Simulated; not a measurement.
Molecular dynamics of Rb$_{7}$Cl$_{8}$

Input:

```yaml
crystal:
  lattice:
    - [0.0, 6.71262, 6.71262]
    - [6.71262, 0.0, 6.71262]
    - [6.71262, 6.71262, 0.0]
  atoms:
    - { symbol: Rb, position: [0.12633711, -0.06063746, -0.13249629] }
    - { symbol: Cl, position: [0.35531615, 0.2565393, 0.080335] }
    - { symbol: Cl, position: [0.10798748, 0.39001541, 0.69284194] }
    - { symbol: Rb, position: [-0.06745323, 0.41446045, 0.20357774] }
    - { symbol: Cl, position: [0.55742027, 0.41109295, 0.22601996] }
    - { symbol: Rb, position: [-0.11118917, 0.80022891, 0.56047949] }
    - { symbol: Cl, position: [0.23312686, 0.88972208, 0.47019071] }
    - { symbol: Rb, position: [0.57414082, -0.1203719, 0.12228639] }
    - { symbol: Cl, position: [0.78384555, 0.11101084, 0.26014094] }
    - { symbol: Rb, position: [0.29429034, 0.22969917, 0.44204513] }
    - { symbol: Cl, position: [0.834515, 0.05931788, 0.71510418] }
    - { symbol: Rb, position: [0.6967457, 0.42233039, -0.17077074] }
    - { symbol: Cl, position: [0.94721081, 0.69411944, 0.24593846] }
    - { symbol: Rb, position: [0.35970076, 0.44496643, 0.6885089] }
    - { symbol: Cl, position: [0.48779826, 0.8731302, 0.7943783] }
basis:
  ecutwfc: 420.0
kpoints:
  mp_grid: { grid: [1, 1, 1] }
hamiltonian:
  xc: pbe
scf:
  occupations: { method: fermi_dirac, width: 0.05 }
  lower_state_search: "off"
  max_iter: 100
md:
  timestep: 8
  n_steps: 200
  ensemble: nvt_langevin
  temperature: 1920.0
  initial_velocities: maxwell_boltzmann
  seed: 291927
  friction: 0.01
```

Run as:

```bash
$ dft run input.yaml --threads 1 --pin off --max-ram 3072MiB --backend cpu --events-out ev --progress --plain --runs-dir out
```

It goes on from the last frame of an earlier run, with new velocities.

Output, in part (step lines):

```
md step     0: t =     0.00 fs  T =  1792.0 K  F+E_penalty+E_count = -31530.87595531 eV  E_kin = 3.474509 eV  (17 SCF iters)
md step     1: t =     8.00 fs  T =  2037.2 K  F+E_penalty+E_count = -31530.82000038 eV  E_kin = 3.950000 eV  (16 SCF iters)
md step     2: t =    16.00 fs  T =  2005.7 K  F+E_penalty+E_count = -31530.69490074 eV  E_kin = 3.888786 eV  (13 SCF iters)
md step     3: t =    24.00 fs  T =  1618.4 K  F+E_penalty+E_count = -31530.56220319 eV  E_kin = 3.137897 eV  (16 SCF iters)
md step     4: t =    32.00 fs  T =  1304.5 K  F+E_penalty+E_count = -31530.36153449 eV  E_kin = 2.529297 eV  (17 SCF iters)
md step     5: t =    40.00 fs  T =  1346.5 K  F+E_penalty+E_count = -31530.12784126 eV  E_kin = 2.610649 eV  (16 SCF iters)
md step     6: t =    48.00 fs  T =  1491.1 K  F+E_penalty+E_count = -31529.86322565 eV  E_kin = 2.891134 eV  (12 SCF iters)
md step     7: t =    56.00 fs  T =  1284.8 K  F+E_penalty+E_count = -31529.66909282 eV  E_kin = 2.491027 eV  (14 SCF iters)
[... lines left out ...]
md step   200: t =  1600.00 fs  T =  1807.2 K  F+E_penalty+E_count = -31529.36017038 eV  E_kin = 3.503949 eV  (19 SCF iters)
```

The steps, from the saved trajectory:

| time (fs) | T (K) | potential energy less start (eV) |
| --- | --- | --- |
| 0.0 | 1792 | 0.000 |
| 48.0 | 1491 | 1.013 |
| 96.0 | 1972 | 0.903 |
| 144.0 | 2446 | -0.341 |
| 192.0 | 2495 | -0.271 |
| 240.0 | 1441 | 0.621 |
| 288.0 | 1638 | 0.361 |
| 336.0 | 2347 | 0.275 |
| 384.0 | 1811 | 0.808 |
| 432.0 | 1775 | 0.399 |
| 480.0 | 1629 | -0.286 |
| 528.0 | 2422 | -0.083 |
| 576.0 | 2208 | 0.585 |
| 624.0 | 2174 | 0.861 |
| 672.0 | 2344 | 1.338 |
| 720.0 | 1728 | 2.266 |
| 768.0 | 2228 | 1.000 |
| 816.0 | 1734 | 2.464 |
| 864.0 | 2266 | 1.818 |
| 912.0 | 1612 | 1.385 |
| 960.0 | 1282 | 1.559 |
| 1008.0 | 1786 | 1.146 |
| 1056.0 | 1840 | 0.230 |
| 1104.0 | 1999 | 0.632 |
| 1152.0 | 1846 | 1.652 |
| 1200.0 | 1314 | 1.340 |
| 1248.0 | 1772 | 0.968 |
| 1296.0 | 1995 | 0.946 |
| 1344.0 | 2061 | 1.320 |
| 1392.0 | 2504 | 1.277 |
| 1440.0 | 1697 | 1.674 |
| 1488.0 | 2307 | 1.050 |
| 1536.0 | 1335 | 1.955 |
| 1584.0 | 2114 | 1.593 |

All steps were run. A run of 1.6 ps of so small a system gives no equilibrium averages. Limits of this set-up: coarse k mesh, odd electron count without spin.

Mean squared displacements from the first frame to the last, about the centre of mass: Rb 5.70 Å², Cl 3.95 Å².

Last frame:

```xyz
15
Lattice="0.0000 6.7126 6.7126 6.7126 0.0000 6.7126 6.7126 6.7126 0.0000" Properties=species:S:1:pos:R:3
Rb -1.863 -0.162 -0.774
Cl 2.405 3.596 3.627
Cl 5.791 5.087 1.372
Rb 1.927 0.201 3.425
Cl 4.540 6.056 5.978
Rb 5.309 2.989 5.668
Cl 8.736 5.959 6.428
Rb -0.796 4.641 2.093
Cl 0.875 7.601 5.470
Rb 3.713 3.256 0.354
Cl 4.054 11.260 4.128
Rb 1.006 2.367 6.339
Cl 5.268 7.550 8.602
Rb 2.565 6.434 2.838
Cl 12.556 8.676 10.342
```

Run time: 13 min on 1 thread of AMD EPYC 7R13 Processor (Zen 3), with other jobs on the host, peak memory 0.63 GiB.
